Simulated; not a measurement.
# CuI: a relaxation, part 2 of 2

Aim: relax the cell and atoms of CuI.

DFT PBE+D3(BJ), scalar-relativistic, plane waves, PAW. Earlier steps stand in the parts before.

### 4 Results

This closing draws on all 2 parts. Changes of volume or cell count from the first structure of part 1.

```
                      quantity                                                                       value
                  relaxed cell  a = 4.072 Å, b = 4.072 Å, c = 7.107 Å, α = 90.00°, β = 90.00°, γ = 120.00°
          space group (0.01 Å)                                                             P-3m1 (No. 164)
                        volume                                                               25.52 Å³/atom
energy, smearing taken to zero                                                          -7069.5470 eV/atom
               gap on the mesh                                                                     1.61 eV
            remaining pressure                                                                   -0.01 GPa
```

What this shows: Relaxation lowered the volume by 7.5 %. The shape changed too: the edges of the input's cell moved by -1.4, -1.4, -5.0 %. The mesh shows a gap of 1.61 eV.  These runs have no spin-orbit coupling; with I it would split and shift bands.

These are semilocal Kohn-Sham gaps, which aren't the measured quantity. Such gaps usually fall short of the measured ones; spin-orbit coupling, left out here, narrows gaps with I, so the two errors partly cancel.

Wall-clock times with 4 atoms in the input: PBE+D3(BJ) single point, 1.6 s; PBE+D3(BJ) cell relaxation, 19 s. They ran on 2 threads of Intel Xeon 6975P-C (Granite Rapids). Launch command: `dft run input.yaml --threads 2 --pin off --max-ram 5120MiB --backend cpu --events-out ev --progress --plain --runs-dir out`. This isn't a like-for-like benchmark. The hosts were shared, and the program was a development build.
